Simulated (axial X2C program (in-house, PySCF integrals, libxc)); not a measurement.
# All-electron X2C curves of TeGe

What are the state, bond length, wavenumber and bond energy of TeGe, and what does spin–orbit coupling change?

Program: an in-house X2C program for linear molecules on PySCF integrals. Level of theory: all-electron X2C, Te dyall-cv3z, Ge dyall-cv3z. These are calculated values, not measurements.

**Experimental background.**

Huber and Herzberg, Constants of Diatomic Molecules, 1979 reports, for the gas: bond length Re 2.34016 Å; harmonic wavenumber ωe 323.9 cm⁻¹.

The results are compared with them further down.

## Step 1: The job

Input file task.json:

```json
{"zs": [52, 32], "q": 0, "bas": ["dyall-cv3z", "dyall-cv3z"], "levels": ["PBE0", "HF", "BHandHLYP"], "cc": true, "r0": 2.39, "thr": -1.0, "nmax": 90, "npts": 10, "nst": 2, "ntry": 6}
```

Keys: zs atomic numbers; q charge; bas basis sets; levels methods (HF also brings MP2); cc coupled cluster on or off; r0 starting distance in Å; thr threshold in hartree for freezing inner shells (an s shell follows its p shell); nmax most natural virtual spinors; npts points asked for on the curve; nst determinants followed; ntry starts of the search.

Run with:

```
> python so2c.py task.json out
```

Spin-free means the one-electron spin-free X2C Hamiltonian; two-component (2c) means X2C with spin–orbit coupling and atomic mean-field two-electron Coulomb and Gaunt terms. Basis: Te dyall-cv3z contracted to [11s12p8d4f1g], Ge dyall-cv3z contracted to [9s9p7d4f1g]; Gaussian nuclei, density fitting. Masses: Te 129.906 u, Ge 73.921 u.

Notation: σ, π±, δ± give the projection m of an orbital's angular momentum (0, ±1, ±2), α and β its spin, Λ and M_S the sums; ω is the projection of a spinor's total angular momentum and Ω the sum. Logs are in hartree.

The results follow Hamiltonian by Hamiltonian and level by level.

## Step 2: Which state to follow

Determinants are compared with PBE0 at 2.390 Å.

Spin-free determinants:

| ΔE (eV) | state | open shells |
| --- | --- | --- |
| 0.00 | M_S = 0, Λ = 0 | closed shell |
| 2.33 | M_S = 1, Λ = 2 | beyond closed shells: 2 × π+α, π+β, π-α |
| 2.33 | M_S = 1, Λ = 0 | beyond closed shells: π+α, π+β, 2 × π-α |
| 2.53 | M_S = 0, Λ = 2 | beyond closed shells: π+α, 2 × π+β, π-α |
| 2.58 | M_S = 1, Λ = 1 | beyond closed shells: σα, π+α |
| 2.84 | M_S = 0, Λ = 1 | beyond closed shells: σα, π+β |
| 4.53 | M_S = 2, Λ = 1 | beyond closed shells: σα, 2 × π+α, π+β, 2 × π-α |

Two-component determinants:

```tsv
ΔE (eV)	state	open shells
0.00	Ω = 0	closed shell
2.04	Ω = 1	excess of +ω over −ω: ω = -1/2, ω = 3/2
2.23	Ω = 3	excess of +ω over −ω: 2 × ω = 3/2
2.25	Ω = 2	excess of +ω over −ω: ω = 1/2, ω = 3/2
2.37	Ω = 1	excess of +ω over −ω: 2 × ω = 1/2
2.56	Ω = 1	excess of +ω over −ω: ω = -1/2, ω = 3/2
2.60	Ω = 2	excess of +ω over −ω: ω = 1/2, ω = 3/2
```

## Step 3: PBE0, spin-free

State followed: M_S = 0, Λ = 0 (closed shell). The scan is laid around 2.345 Å, a first estimate of the minimum, and this SCF restarts from the orbitals of the search.

Output at 2.345 Å:

```text
spin-free X2C-1e  PBE0
basis functions 232  fitting functions 1245  grid points 5800
iter        total energy     max residual
   1      -8890.747561143     2.15e+00
   2      -8892.122947364     1.94e-02
   3      -8892.119679647     2.83e-02
   4      -8892.129113097     5.25e-03
   5      -8892.129596351     2.94e-03
   6      -8892.129959719     6.39e-04
   7      -8892.129975936     1.38e-04
   8      -8892.129976575     3.26e-05
   9      -8892.129976610     7.35e-06
  10      -8892.129976612     1.14e-06
converged
one-electron -12995.39173993  Coulomb 3985.07673548  exact exchange -63.32197486  xc functional -193.99443823  nuclear repulsion 375.50144093
```

Along the bond, energies from the lowest point:

| R (Å) | E (eV) | μ (D) | HOMO (eV) | LUMO (eV) | iterations |
| --- | --- | --- | --- | --- | --- |
| 2.040 | 1.2500 | 0.15 | -7.07 | -2.02 | 11 |
| 2.134 | 0.5113 | 0.54 | -7.19 | -2.21 | 11 |
| 2.204 | 0.1974 | 0.83 | -7.25 | -2.34 | 11 |
| 2.275 | 0.0385 | 1.13 | -7.19 | -2.48 | 11 |
| 2.345 | 0.0000 | 1.42 | -7.04 | -2.62 | 10 |
| 2.427 | 0.0698 | 1.75 | -6.88 | -2.77 | 11 |
| 2.509 | 0.2307 | 2.08 | -6.74 | -2.91 | 10 |
| 2.615 | 0.5291 | 2.47 | -6.57 | -3.09 | 11 |
| 2.744 | 0.9800 | 2.92 | -6.40 | -3.29 | 10 |
| 2.931 | 1.7097 | 3.51 | -6.19 | -3.55 | 13 |

Dipoles are positive if Ge is the positive end.

Outer orbitals at the reference distance:

```csv
symmetry,occupied,ε (eV),atomic character
δ-α,yes,-33.48,100% Ge d
δ+α,yes,-33.48,100% Ge d
π-α,yes,-33.33,100% Ge d
π+α,yes,-33.33,100% Ge d
σα,yes,-33.33,100% Ge d
σα,yes,-17.49,"61% Te s, 22% Ge s, 9% Ge p"
σα,yes,-12.75,"52% Ge s, 20% Te p, 19% Te s"
σα,yes,-7.32,"44% Te p, 41% Ge p, 10% Ge s"
π+α,yes,-7.04,"70% Te p, 25% Ge p, 4% Ge d"
π-α,yes,-7.04,"70% Te p, 25% Ge p, 4% Ge d"
π-α,no,-2.62,"67% Ge p, 22% Te p, 6% Te d"
π+α,no,-2.62,"67% Ge p, 22% Te p, 6% Te d"
σα,no,0.22,"39% Ge p, 22% Te p, 14% Ge d"
σα,no,2.01,"44% Ge s, 21% Te s, 13% Te d"
```

PBE0 fields in the half plane through the axis: z from -2.4 to 4.5 Å across, distance from the axis 0.15 to 2.25 Å upwards; Te lies at z = 0 and Ge at z = 2.345 Å; the ELF is damped to zero where the density is low.

log10 density (e/bohr³). Ten even steps from ' ' (-4.24 ) to '@' (1.83 ):
```
      ....::::::::::::::::::::::..........      
    ....::::::----------::::::::::::::::......  
  ....::::----------------------------::::::....
....::::----==============----------------::::..
..::::----====++++++====================----::..
..::----====++++**++++++====++++++++====----::::
..::--====++**######**++++++++**##**++====----::
::::--====++**%%@@%%**++++++**%%@@##++++==----::
```

ELF. Ten even steps from '0' (0.00 ) to '9' (0.95 ):
```
000012334443321000000000
000134566665432122332100
001356777776543335666420
013577877777654456888752
024688755567754335799985
136787422236752112589997
146885368624731563279998
246873558543623727269998
```

Re = 2.336 Å, ωe = 333 cm⁻¹, ωexe = 0.529 cm⁻¹, Be = 0.06556 cm⁻¹, De = 4.34 eV, μ = 1.38 D.

## Step 4: HF, spin-free

Output at 2.345 Å:

```text
spin-free X2C-1e  HF
basis functions 232  fitting functions 1245  grid points 5800
iter        total energy     max residual
   1      -8888.101462974     2.57e-01
   2      -8888.138988191     7.56e-03
   3      -8888.140233662     4.67e-03
   4      -8888.140484406     1.16e-03
   5      -8888.140550647     4.52e-04
   6      -8888.140565883     2.32e-04
   7      -8888.140571091     7.43e-05
   8      -8888.140572162     3.49e-05
   9      -8888.140572241     1.90e-05
  10      -8888.140572250     2.77e-06
  11      -8888.140572250     8.65e-07
converged
one-electron -12994.27603925  Coulomb 3984.07887635  exact exchange -253.44485028  xc functional 0.00000000  nuclear repulsion 375.50144093
```

Re = 2.323 Å, ωe = 351 cm⁻¹, ωexe = 0.505 cm⁻¹, Be = 0.06629 cm⁻¹, De = 2.07 eV, μ = 2.00 D.

## Step 5: BHandHLYP, spin-free

The SCF at the reference distance of 2.345 Å:

```text
spin-free X2C-1e  BHandHLYP
basis functions 232  fitting functions 1245  grid points 5800
iter        total energy     max residual
   1      -8892.685683272     9.62e-02
   2      -8892.688482958     4.51e-03
   3      -8892.688316905     4.27e-03
   4      -8892.688675356     1.10e-03
   5      -8892.688712064     3.19e-04
   6      -8892.688715314     6.97e-05
   7      -8892.688715558     1.89e-05
   8      -8892.688715582     1.13e-05
   9      -8892.688715586     3.46e-06
  10      -8892.688715586     4.71e-07
converged
one-electron -12995.49350106  Coulomb 3985.22113441  exact exchange -126.67396394  xc functional -131.24382593  nuclear repulsion 375.50144093
```

Re = 2.329 Å, ωe = 340 cm⁻¹, ωexe = 0.521 cm⁻¹, Be = 0.06598 cm⁻¹, De = 3.94 eV, μ = 1.62 D.

## Step 6: MP2 and beyond, spin-free

Correlated methods: 10 electrons correlated (frozen shells, counted by type: Te 4 s, 3 p, 2 d; Ge 3 s, 2 p, 1 d), 284 virtual spinors in MP2, 88 natural virtuals in coupled cluster.

Output of the correlated part at 2.345 Å:

```text
correlated 10  virtual 284  natural virtual 88  E(MP2) -0.220439947  MP2 remainder -0.007179682
iter   CCSD correlation   residual
   1     -0.220407859   1.62e-01
   2     -0.228193583   7.53e-02
   3     -0.231346768   3.24e-02
   4     -0.231463558   1.09e-02
   5     -0.231540734   4.38e-03
   6     -0.231539709   1.30e-03
   7     -0.231542658   3.18e-04
   8     -0.231545124   9.94e-05
   9     -0.231544126   2.84e-05
  10     -0.231544354   7.99e-06
  11     -0.231544192   2.54e-06
  12     -0.231544188   8.25e-07
(T) -0.015526887  T1 0.0418  D1 0.0621  max T2 0.081
```

T1 in the output is the amplitude norm over the root of the electron number; divide by √2 for the Lee–Taylor value.

MP2: Re = 2.360 Å, ωe = 327 cm⁻¹, Be = 0.06425 cm⁻¹, De = 4.28 eV.

CCSD: Re = 2.351 Å, ωe = 333 cm⁻¹, ωexe = 0.519 cm⁻¹, Be = 0.06473 cm⁻¹, De = 3.91 eV. T1 at Re = 0.030 (Lee–Taylor, the printed value over √2).

CCSD(T): Re = 2.369 Å, ωe = 317 cm⁻¹, ωexe = 0.589 cm⁻¹, Be = 0.06374 cm⁻¹, De = 4.20 eV. T1 at Re = 0.031 (Lee–Taylor, the printed value over √2).

## Step 7: A higher determinant, spin-free

State: M_S = 1, Λ = 2 (beyond closed shells: 2 × π+α, π+β, π-α).

Output at the reference distance:

```text
spin-free X2C-1e  PBE0
basis functions 232  fitting functions 1245  grid points 5800
iter        total energy     max residual
   1      -8890.633899334     2.14e+00
   2      -8892.031383922     1.91e-02
   3      -8892.029894966     2.50e-02
   4      -8892.038135049     2.10e-03
   5      -8892.038240484     1.28e-03
   6      -8892.038262136     2.27e-04
   7      -8892.038263478     6.21e-05
   8      -8892.038263645     2.80e-05
   9      -8892.038263650     4.39e-06
  10      -8892.038263651     1.17e-06
converged
one-electron -12994.58411447  Coulomb 3984.38669233  exact exchange -63.33548615  xc functional -194.00679629  nuclear repulsion 375.50144093
```

| R (Å) | E above the lowest PBE0 point (eV) |
| --- | --- |
| 2.040 | 5.021 |
| 2.134 | 3.864 |
| 2.204 | 3.252 |
| 2.275 | 2.807 |
| 2.345 | 2.496 |
| 2.427 | 2.263 |
| 2.509 | 2.140 |
| 2.615 | 2.098 |
| 2.744 | 2.171 |

No constants are quoted: too few points lie around the minimum for a second fit to confirm the first.

## Step 8: The spin-free curves together

Energy (eV) of the followed determinant, spin-free, from each level's lowest point:

| R (Å) | PBE0 | HF | MP2 | CCSD | CCSD(T) | BHandHLYP |
| --- | --- | --- | --- | --- | --- | --- |
| 2.040 | 1.250 | 1.238 | 1.444 | n/a | n/a | 1.223 |
| 2.134 | 0.511 | 0.484 | 0.632 | 0.600 | 0.660 | 0.487 |
| 2.204 | 0.197 | 0.171 | 0.271 | 0.250 | 0.291 | 0.179 |
| 2.275 | 0.039 | 0.022 | 0.073 | 0.061 | 0.083 | 0.029 |
| 2.345 | 0.000 | 0.000 | 0.000 | 0.000 | 0.000 | 0.000 |
| 2.427 | 0.070 | 0.097 | 0.036 | 0.050 | 0.022 | 0.083 |
| 2.509 | 0.231 | 0.291 | 0.170 | 0.197 | 0.137 | 0.259 |
| 2.615 | 0.529 | 0.638 | 0.444 | 0.485 | 0.380 | 0.578 |
| 2.744 | 0.980 | 1.154 | 0.887 | n/a | n/a | 1.055 |
| 2.931 | 1.710 | 1.975 | 1.683 | n/a | n/a | 1.824 |

## Step 9: PBE0, 2c

State followed: Ω = 0 (closed shell). The scan is laid around 2.345 Å, a first estimate of the minimum, and this SCF restarts from the orbitals of the search.

Output at 2.345 Å:

```text
two-component X2C + atomic mean field  PBE0
basis functions 232  fitting functions 1245  grid points 5800
iter        total energy     max residual
   1      -8887.214310655     2.15e+00
   2      -8888.599867738     1.94e-02
   3      -8888.596596883     2.83e-02
   4      -8888.606049156     5.29e-03
   5      -8888.606517250     2.97e-03
   6      -8888.606869960     6.34e-04
   7      -8888.606885771     1.36e-04
   8      -8888.606886428     3.27e-05
   9      -8888.606886463     7.95e-06
  10      -8888.606886465     1.37e-06
converged
one-electron -12985.32119273  Coulomb 3983.16094998  exact exchange -63.28782700  xc functional -193.89432411  nuclear repulsion 375.50144093  atomic mean-field constant -4.76593353
```

Along the bond, energies from the lowest point:

| R (Å) | E (eV) | μ (D) | HOMO (eV) | LUMO (eV) | iterations |
| --- | --- | --- | --- | --- | --- |
| 2.040 | 1.2684 | 0.11 | -7.04 | -2.10 | 11 |
| 2.134 | 0.5245 | 0.50 | -7.12 | -2.29 | 11 |
| 2.204 | 0.2065 | 0.79 | -7.14 | -2.43 | 11 |
| 2.275 | 0.0432 | 1.08 | -6.98 | -2.56 | 11 |
| 2.345 | 0.0000 | 1.36 | -6.83 | -2.69 | 10 |
| 2.427 | 0.0640 | 1.69 | -6.67 | -2.84 | 11 |
| 2.509 | 0.2185 | 2.00 | -6.53 | -2.98 | 11 |
| 2.615 | 0.5079 | 2.38 | -6.36 | -3.15 | 12 |
| 2.744 | 0.9458 | 2.80 | -6.19 | -3.34 | 13 |
| 2.931 | 1.6518 | 3.32 | -5.97 | -3.57 | 14 |

Dipoles are positive if Ge is the positive end.

Outer spinors at the reference distance:

```json
{"ω": "3/2", "occupied": "yes", "ε (eV)": "-33.76", "atomic character": "100% Ge d", "λ mixture": "86% δ, 14% π"}
{"ω": "1/2", "occupied": "yes", "ε (eV)": "-33.65", "atomic character": "100% Ge d", "λ mixture": "60% π, 40% σ"}
{"ω": "5/2", "occupied": "yes", "ε (eV)": "-33.24", "atomic character": "100% Ge d", "λ mixture": "100% δ"}
{"ω": "3/2", "occupied": "yes", "ε (eV)": "-33.13", "atomic character": "100% Ge d", "λ mixture": "86% π, 14% δ"}
{"ω": "1/2", "occupied": "yes", "ε (eV)": "-33.10", "atomic character": "100% Ge d", "λ mixture": "60% σ, 40% π"}
{"ω": "1/2", "occupied": "yes", "ε (eV)": "-17.49", "atomic character": "61% Te s, 22% Ge s, 9% Ge p", "λ mixture": "100% σ"}
{"ω": "1/2", "occupied": "yes", "ε (eV)": "-12.74", "atomic character": "52% Ge s, 21% Te p, 19% Te s", "λ mixture": "100% σ"}
{"ω": "1/2", "occupied": "yes", "ε (eV)": "-7.53", "atomic character": "59% Te p, 30% Ge p, 7% Ge s", "λ mixture": "57% σ, 43% π"}
{"ω": "1/2", "occupied": "yes", "ε (eV)": "-7.07", "atomic character": "57% Te p, 34% Ge p, 4% Ge s", "λ mixture": "58% π, 42% σ"}
{"ω": "3/2", "occupied": "yes", "ε (eV)": "-6.83", "atomic character": "67% Te p, 28% Ge p, 4% Ge d", "λ mixture": "100% π"}
{"ω": "1/2", "occupied": "no", "ε (eV)": "-2.69", "atomic character": "69% Ge p, 20% Te p, 6% Te d", "λ mixture": "100% π"}
{"ω": "3/2", "occupied": "no", "ε (eV)": "-2.50", "atomic character": "64% Ge p, 25% Te p, 6% Te d", "λ mixture": "100% π"}
{"ω": "1/2", "occupied": "no", "ε (eV)": "0.23", "atomic character": "39% Ge p, 22% Te p, 14% Ge d", "λ mixture": "100% σ"}
{"ω": "1/2", "occupied": "no", "ε (eV)": "2.01", "atomic character": "44% Ge s, 21% Te s, 13% Te d", "λ mixture": "100% σ"}
```

PBE0 fields in the half plane through the axis: z from -2.4 to 4.5 Å across, distance from the axis 0.15 to 2.25 Å upwards; Te lies at z = 0 and Ge at z = 2.345 Å; the ELF is damped to zero where the density is low.

log10 density (e/bohr³). Ten even steps from '0' (-4.25 ) to '9' (1.83 ):
```
000112222222222221111000
001122233333222222221110
011223333333333333322211
112233444444433333333221
122334455544444444443321
123344556555445555443322
123445677765555676544332
223445689865556897554332
```

ELF. Ten even steps from '0' (0.00 ) to '9' (0.95 ):
```
000012334443321100100000
000134566655432122332100
001356777776543335665420
013577877777654456888752
024688755567754335799985
136787422236752112589997
146885368624731563279998
246873558543623727269998
```

Re = 2.340 Å, ωe = 330 cm⁻¹, ωexe = 0.543 cm⁻¹, Be = 0.06536 cm⁻¹, De = 4.10 eV, μ = 1.34 D.

## Step 10: HF, 2c

Output at 2.345 Å:

```text
two-component X2C + atomic mean field  HF
basis functions 232  fitting functions 1245  grid points 5800
iter        total energy     max residual
   1      -8884.576043369     2.66e-01
   2      -8884.613459197     7.63e-03
   3      -8884.614693320     4.75e-03
   4      -8884.614938945     1.18e-03
   5      -8884.615005388     4.47e-04
   6      -8884.615021441     2.08e-04
   7      -8884.615027002     9.42e-05
   8      -8884.615028406     4.11e-05
   9      -8884.615028608     1.88e-05
  10      -8884.615028671     1.45e-05
  11      -8884.615028717     8.05e-06
  12      -8884.615028733     4.65e-06
  13      -8884.615028736     3.03e-07
  14      -8884.615028736     1.82e-07
converged
one-electron -12984.20674999  Coulomb 3982.16390378  exact exchange -253.30768992  xc functional 0.00000000  nuclear repulsion 375.50144093  atomic mean-field constant -4.76593353
```

Re = 2.328 Å, ωe = 347 cm⁻¹, ωexe = 0.531 cm⁻¹, Be = 0.06604 cm⁻¹, De = 1.83 eV, μ = 1.94 D.

## Step 11: BHandHLYP, 2c

The SCF at the reference distance of 2.345 Å:

```text
two-component X2C + atomic mean field  BHandHLYP
basis functions 232  fitting functions 1245  grid points 5800
iter        total energy     max residual
   1      -8889.161716335     9.63e-02
   2      -8889.164524185     4.57e-03
   3      -8889.164386875     4.36e-03
   4      -8889.164716612     1.03e-03
   5      -8889.164746839     3.62e-04
   6      -8889.164750831     6.51e-05
   7      -8889.164751199     3.55e-05
   8      -8889.164751272     1.27e-05
   9      -8889.164751296     6.33e-06
  10      -8889.164751300     3.41e-06
  11      -8889.164751301     8.80e-07
converged
one-electron -12985.42517824  Coulomb 3983.30756542  exact exchange -126.60564458  xc functional -131.17700130  nuclear repulsion 375.50144093  atomic mean-field constant -4.76593353
```

Re = 2.333 Å, ωe = 336 cm⁻¹, ωexe = 0.544 cm⁻¹, Be = 0.06575 cm⁻¹, De = 3.60 eV, μ = 1.57 D.

## Step 12: Correlated methods, 2c

Correlated methods: 10 electrons correlated (frozen shells, counted by type: Te 4 s, 3 p, 2 d; Ge 3 s, 2 p, 1 d), 284 virtual spinors in MP2, 90 natural virtuals in coupled cluster.

Output of the correlated part at 2.345 Å:

```text
correlated 10  virtual 284  natural virtual 90  E(MP2) -0.219244248  MP2 remainder -0.006847603
iter   CCSD correlation   residual
   1     -0.219953645   1.59e-01
   2     -0.227630596   7.31e-02
   3     -0.230700046   3.17e-02
   4     -0.230815135   1.07e-02
   5     -0.230891593   4.30e-03
   6     -0.230891175   1.32e-03
   7     -0.230894346   3.65e-04
   8     -0.230897198   1.45e-04
   9     -0.230895864   6.79e-05
  10     -0.230896418   3.46e-05
  11     -0.230895984   1.44e-05
  12     -0.230896138   5.40e-06
  13     -0.230896145   1.79e-06
(T) -0.015302693  T1 0.0408  D1 0.0659  max T2 0.085
```

MP2: Re = 2.362 Å, ωe = 326 cm⁻¹, Be = 0.06416 cm⁻¹, De = 4.00 eV.

CCSD: Re = 2.355 Å, ωe = 329 cm⁻¹, ωexe = 0.548 cm⁻¹, Be = 0.06452 cm⁻¹, De = 3.62 eV. T1 at Re = 0.029 (Lee–Taylor, the printed value over √2).

CCSD(T): Re = 2.372 Å, ωe = 316 cm⁻¹, ωexe = 0.587 cm⁻¹, Be = 0.0636 cm⁻¹, De = 3.91 eV. T1 at Re = 0.030 (Lee–Taylor, the printed value over √2).

## Step 13: A higher determinant, 2c

State: Ω = 1 (excess of +ω over −ω: ω = -1/2, ω = 3/2).

Output at the reference distance:

```text
two-component X2C + atomic mean field  PBE0
basis functions 232  fitting functions 1245  grid points 5800
iter        total energy     max residual
   1      -8887.111861386     2.15e+00
   2      -8888.518930679     1.91e-02
   3      -8888.517401789     2.51e-02
   4      -8888.525684514     2.11e-03
   5      -8888.525790661     1.27e-03
   6      -8888.525812254     2.26e-04
   7      -8888.525813587     6.08e-05
   8      -8888.525813752     2.80e-05
   9      -8888.525813757     4.35e-06
  10      -8888.525813758     1.18e-06
converged
one-electron -12984.70631139  Coulomb 3982.65648687  exact exchange -63.30198655  xc functional -193.90951008  nuclear repulsion 375.50144093  atomic mean-field constant -4.76593353
```

| R (Å) | E above the lowest PBE0 point (eV) |
| --- | --- |
| 2.040 | 4.731 |
| 2.134 | 3.576 |
| 2.204 | 2.963 |
| 2.275 | 2.518 |
| 2.345 | 2.206 |
| 2.427 | 1.973 |
| 2.509 | 1.848 |
| 2.615 | 1.805 |
| 2.744 | 1.875 |

No constants are quoted: too few points lie around the minimum for a second fit to confirm the first.

## Step 14: The 2c curves together

Energy (eV) of the followed determinant, 2c, from each level's lowest point:

| R (Å) | PBE0 | HF | MP2 | CCSD | CCSD(T) | BHandHLYP |
| --- | --- | --- | --- | --- | --- | --- |
| 2.040 | 1.268 | 1.262 | 1.455 | n/a | n/a | 1.245 |
| 2.134 | 0.524 | 0.502 | 0.639 | 0.613 | 0.670 | 0.503 |
| 2.204 | 0.206 | 0.184 | 0.276 | 0.259 | 0.298 | 0.190 |
| 2.275 | 0.043 | 0.028 | 0.075 | 0.066 | 0.087 | 0.034 |
| 2.345 | 0.000 | 0.000 | 0.000 | 0.000 | 0.000 | 0.000 |
| 2.427 | 0.064 | 0.088 | 0.034 | 0.044 | 0.018 | 0.076 |
| 2.509 | 0.219 | 0.272 | 0.165 | 0.184 | 0.130 | 0.243 |
| 2.615 | 0.508 | 0.605 | 0.435 | 0.460 | 0.368 | 0.550 |
| 2.744 | 0.946 | 1.100 | 0.870 | n/a | n/a | 1.009 |
| 2.931 | 1.652 | 1.875 | 1.698 | n/a | n/a | 1.742 |

Time for the job: 2.3 min (1 thread of Arm Neoverse V1, shared host).

## Step 15: Results

Lowest determinant that the search found at its distance, spin-free: M_S = 0, Λ = 0 (closed shell).

Lowest determinant that the search found at its distance, 2c: Ω = 0 (closed shell).

```csv
Hamiltonian,level,Re (Å),ωe (cm⁻¹),De (eV),μ (D)
spin-free,PBE0,2.336,333,4.34,1.38
spin-free,HF,2.323,351,2.07,2.00
spin-free,MP2,2.360,327,4.28,n/a
spin-free,CCSD,2.351,333,3.91,n/a
spin-free,CCSD(T),2.369,317,4.20,n/a
spin-free,BHandHLYP,2.329,340,3.94,1.62
2c,PBE0,2.340,330,4.10,1.34
2c,HF,2.328,347,1.83,1.94
2c,MP2,2.362,326,4.00,n/a
2c,CCSD,2.355,329,3.62,n/a
2c,CCSD(T),2.372,316,3.91,n/a
2c,BHandHLYP,2.333,336,3.60,1.57
```

Dipoles are positive if Ge is the positive end.

Measured (Huber and Herzberg, Constants of Diatomic Molecules, 1979): Re = 2.340165 Å, ωe = 323.9 cm⁻¹.

Differences from the measured constants (2c results):

| level | Re (mÅ) | ωe (%) |
| --- | --- | --- |
| PBE0 | 0 | +1.8 |
| HF | -12 | +7.2 |
| MP2 | +21 | +0.6 |
| CCSD | +15 | +1.7 |
| CCSD(T) | +32 | -2.5 |
| BHandHLYP | -7 | +3.8 |

Time per point (s) on 1 thread of Arm Neoverse V1, shared host (2c runs; CCSD comes with the CCSD(T) run); the times are rough: PBE0 0.73, HF 0.63, MP2 0.85, CCSD(T) 4, BHandHLYP 0.81.

Cheap and still within 12 mÅ and 2.5 % of the measured constants: PBE0 (0.73 s), against 4 s for the dearest run.

**Reading.** Against the measured constants, the bond length is nearest at PBE0 (0 mÅ) and farthest at CCSD(T) (+32 mÅ); the wavenumber is nearest at MP2 (+0.6 %) and farthest at HF (+7.2 %). Hartree–Fock falls on the short and stiff side, its usual fault. At CCSD(T), going from spin-free to two-component changes Re by +3 mÅ, ωe by -0.5 %; the spin-free picture holds up (part of it comes from the scalar share of the two-electron terms). De moves by -0.29 eV; both De rest on single-determinant atoms, which can miss part of an open shell's spin–orbit lowering.

De refers to Te + Ge, each in the lowest determinant found, which need not be this curve's own limit. The state is a single determinant with fixed occupations, the lowest that a limited PBE0 search found. Closed shells are restricted here (equal orbitals for both partners), which fails at long range if the bond breaks into open shells. De is counted from the lowest determinant-based energies of the atoms at the same level, without counterpoise correction. CCSD and (T) use frozen natural virtuals with an MP2 correction for the truncation. With the outer-core shells frozen, correlated bond lengths of heavy atoms tend to come out a few hundredths of an ångström too long. T1 at Re is 0.031 (Lee–Taylor), above the customary mark of 0.02.
